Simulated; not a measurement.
# Te2Mo: a relaxation

The task, for Te2Mo: find the bulk's equilibrium cell, then relax bulk Ti.

Computed with an electronic-structure code (DFT PBE, scalar-relativistic, plane waves, PAW, unless a step's input says otherwise).

1 further run of the same task is left out (set aside as unsound or not needed).

**The experiment to reproduce.**

Refinement of the X-ray pair distribution function of a ground, Te-flux-grown powder at 300 K gives a = 3.5186 Å and c = 13.9631 Å [11]. The smallest, indirect gap was measured in three ways on crystals grown by chemical vapour transport: 0.83 ± 0.05 eV from the threshold voltages of ionic-liquid-gated flakes at 270 K, 0.88 ± 0.05 eV from the extrapolated optical absorption edge at room temperature, and 0.96 ± 0.02 eV from tunnelling band onsets at 77 K [3]. The errors stand for band tails, the unknown energy of the phonon involved and sample-to-sample scatter, respectively [3]. Cooling widens the gap, which may explain part of the higher tunnelling value. Ellipsometry on exfoliated multilayers places the A exciton at 1.062 eV [10]; this is a bound state, so it lies below the direct quasiparticle gap. At 1550 nm the refractive index is about 4.84 in-plane and 3.3 out-of-plane [10], the latter being harder to determine by this technique. Photoemission from bulk-like flakes at 30–40 K gives a valence-band splitting at K of 252 meV, larger than in the monolayer and bilayer [8]. The splitting contains both spin-orbit and interlayer coupling, so a scalar-relativistic calculation is no match for it. The hole mass fitted at K along Γ–K is 1.56 m₀, about 2.5 times the value calculated in the same paper [8]; it depends on the fit range and should be used with caution.

Room-temperature Raman spectra of commercial crystals show E₂g² at 26.9, E₁g at 119.6 (edge plane only), A₁g at 173.3 and E₂g¹ at 234.0 cm⁻¹ with 632.8 nm excitation [1]. With 488 nm excitation, A₁g is at 174.47 cm⁻¹ and the high-frequency in-plane mode, there labelled E₂g², at 235.80 cm⁻¹ [2]; the two sets thus differ by 1–2 cm⁻¹. Bands at 143.3, 183.4, 201.7 and 207.4 cm⁻¹ are assigned to second-order processes at M [1] and are not zone-centre frequencies. The silent bulk modes B₂g (40.3 cm⁻¹), E₂u (117.2 cm⁻¹) and B₁u (168.9 cm⁻¹) are derived from a force-constant fit to N-layer Raman data [4]. The infrared-active E₁u mode appears at 235 cm⁻¹ in absorption spectra taken under pressure [5]. Resistivity indicates metallization at 15 GPa [6]. Muon spin rotation finds a local field that saturates at 200 mT at low temperature, read as long-range magnetic order below about 40 K [11]. A later study concludes that the host has no intrinsic magnetic order and that the signal comes from a magnetic muonium state [7]; on that reading the field does not describe the undisturbed crystal. In a few-layer film on sapphire with Te:Mo = 1.91, the Mo 3d₅/₂ and 3d₃/₂ binding energies are 227.8 and 230.9 eV, and those of Te 3d₅/₂ and 3d₃/₂ are 572.4 and 582.8 eV [9]. The separation of the two 3d₅/₂ levels, 344.7 eV [9], does not depend on the energy reference and is the safer quantity to compare.

Sources

[1] "Polarization analysis of first- and second-order Raman scattering from MoTe$_2$ single crystal" (2016, arXiv:1612.06218)
[2] "MBE growth of 2H-MoTe2 and 1T'-MoTe2 on 3D substrates" (2017, arXiv:1705.00651)
[3] "Surface transport and band gap structure of exfoliated 2H-MoTe$_2$ crystals" (2014, arXiv:1407.1219)
[4] "Unified description of the optical phonon modes in $N$-layer MoTe$_2$" (2015, arXiv:1509.02823)
[5] "Broadband infrared study of pressure-tunable Fano resonance and metallization transition in 2H-MoTe2" (2022, doi:10.1038/s41598-022-22089-0)
[6] "Superconductivity in Weyl Semimetal Candidate MoTe2" (2015, arXiv:1508.03502)
[7] "Hydrogen-impurity induced unconventional magnetism in semiconducting molybdenum ditelluride" (2022, arXiv:2206.03051)
[8] "Direct Measurement of the Electronic Structure and band gap nature of atomic-layer-thick 2H-MoTe2" (2020, arXiv:2001.05894)
[9] "Structural and Electrical Properties of MoTe$_2$ and MoSe$_2$ Grown by Molecular Beam Epitaxy" (2016, arXiv:1603.02656)
[10] "Optical Constants of Several Multilayer Transition Metal Dichalcogenides Measured by Spectroscopic Ellipsometry in the 300–1700 nm Range: High Index, Anisotropy, and Hyperbolicity" (2022, doi:10.1021/acsphotonics.2c00433)
[11] "Magnetism in Semiconducting Molybdenum Dichalcogenides" (2017, arXiv:1711.05392)

Compared below:

From “MBE growth of 2H-MoTe2 and 1T'-MoTe2 on 3D substrates”, 2017, arxiv:1705.00651, for a bulk crystal of Te2Mo: lattice constant a 3.52085 Å; lattice constant c 13.9664 Å.

The results are compared with them further down.

## (1) Starting point

It takes space group P6_3/mmc (No. 194, hexagonal). Conventional cell: a = 3.566 Å, b = 3.566 Å, c = 14.648 Å, α = 90.00°, β = 90.00°, γ = 120.00°. Around Te (site symmetry 3m) lie 3 Mo at 2.73 Å. Mo (site symmetry -6m2) is surrounded by 6 Te at 2.73 Å.

Coordinates:

```
Te Mo
1.0
     3.56565    0.00000    0.00000
    -1.78283    3.08795    0.00000
     0.00000    0.00000   14.64778
Te Mo
4 2
Direct
  0.33333 0.66667 0.62782
  0.66667 0.33333 0.12782
  0.66667 0.33333 0.37218
  0.33333 0.66667 0.87218
  0.33333 0.66667 0.25000
  0.66667 0.33333 0.75000
```

Source of the structure: the Materials Project (structure only).

## (2) A first look at the start

Contents of input.yaml:

```yaml
crystal:
  lattice:
    - [3.56565456, 0.0, 0.0]
    - [-1.78282728, 3.08794743, 0.0]
    - [0.0, 0.0, 14.64777841]
  atoms:
    - { symbol: Te, position: [0.33333333, 0.66666667, 0.62782269] }
    - { symbol: Te, position: [0.66666667, 0.33333333, 0.12782269] }
    - { symbol: Te, position: [0.66666667, 0.33333333, 0.37217731] }
    - { symbol: Te, position: [0.33333333, 0.66666667, 0.87217731] }
    - { symbol: Mo, position: [0.33333333, 0.66666667, 0.25] }
    - { symbol: Mo, position: [0.66666667, 0.33333333, 0.75] }
basis:
  ecutwfc: 420
kpoints:
  mp_grid: { grid: [6, 6, 2] }
hamiltonian:
  xc: pbe
scf:
  occupations: { method: gaussian, width: 0.1 }
output:
  forces: true
  stress: true
  eigenvalues: true
```

Started as:

```
dft run input.yaml --threads 8 --pin off --max-ram 28672MiB --backend cpu --events-out ev --progress --plain --runs-dir out
```

Log, cut to the lines that bear on the results:

```text
[...]
SCF converged after 7 iterations
Free energy (F): -37833.466880 eV
[...]
E sigma→0 (E₀):  -37833.466880 eV
Fermi energy:    11.616874 eV
[...]
--- Forces (eV/Å), atoms counted from 1 ---
  atom   1  Te     0.00000000     0.00000000    -0.19306504
  atom   2  Te    -0.00000000    -0.00000000    -0.19306504
  atom   3  Te    -0.00000000    -0.00000000     0.19306504
  atom   4  Te     0.00000000     0.00000000     0.19306504
  atom   5  Mo     0.00000000     0.00000000    -0.00000000
  atom   6  Mo    -0.00000000    -0.00000000     0.00000000
[...]
--- Stress (GPa, compression-positive) ---
        0.260832       0.000000      -0.000000
        0.000000       0.260832       0.000000
       -0.000000       0.000000       1.739667
  P = ⅓ Tr σ = 0.7538 GPa (7.538 kbar)
--- Band table (eV; the first three rows and the last of 14) ---
[...]
```


Read-out: pressure 0.8 GPa, largest force 0.19 eV/Å, gap on this mesh 0.95 eV. The gap decides the next run's mesh: 12×12×2 points and a smearing of 0.02 eV.

(Continued in part 2 of 3.)

Timing: 4 of the runs behind this (inputs of 2 to 8 atoms) needed 0.2 to 12 s of wall time each, on 8 threads of Intel Xeon 6975P-C (Granite Rapids) or Intel Xeon Platinum 8175M (Skylake/Cascade Lake). Among them: PBE single point (2 atoms), 0.2 s; PBE cell relaxation (2 runs, 2 to 8 atoms), 2.8 to 12 s each. The times give a sense of scale, and aren't a controlled comparison. The machines were shared with other jobs. The program was a development build.
